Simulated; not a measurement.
# Be3Pd, space group I4/mmm: a conversion between chain and input file

Program: an electronic-structure code through its Python package.

`be3pd.yaml`
```yaml
crystal:
  lattice:
    - [-1.660308, 1.660308, 3.601723]
    - [1.660308, -1.660308, 3.601723]
    - [1.660308, 1.660308, -3.601723]
  atoms:
    - { symbol: Be, position: [0.75, 0.25, 0.5] }
    - { symbol: Be, position: [0.25, 0.75, 0.5] }
    - { symbol: Be, position: [0.5, 0.5, 0.0] }
    - { symbol: Pd, position: [0.0, 0.0, 0.0] }
kpoints:
  mp_grid: { grid: [10, 10, 10] }
hamiltonian:
  xc: lda
scf:
  occupations: { method: fermi_dirac, width: 0.1 }
basis:
  ecutwfc: "19 Ha"
output:
  stress: true
  eigenvalues: true
elastic:
  mode: relaxed_ion
```

Run as a notebook:

```python
import dft as az

base = az.Calculation.from_yaml("be3pd.yaml")
print(base.to_python())
```

    (
        az.Lattice.of(((-1.660308, 1.660308, 3.601723), (1.660308, -1.660308, 3.601723), (1.660308, 1.660308, -3.601723)))
        .atom("Be", (0.75, 0.25, 0.5))
        .atom("Be", (0.25, 0.75, 0.5))
        .atom("Be", (0.5, 0.5, 0.0))
        .atom("Pd", (0.0, 0.0, 0.0))
        .calculation()
        .basis(cutoff=517.016338673772)
        .kpoints(10, 10, 10)
        .functional("lda")
        .occupations(method="fermi_dirac", width=0.1)
        .elastic(mode="relaxed_ion")
        .stress()
        .band_table(publish=True)
    )

The input is only written out: it wasn't run, and its settings aren't tested. The structure comes from a database and needn't be a stable phase.

Run time: the run behind this (4 atoms in its input) took 0.3 s of wall time on one thread of Arm Neoverse V2. The host was shared, and the program was a development build.
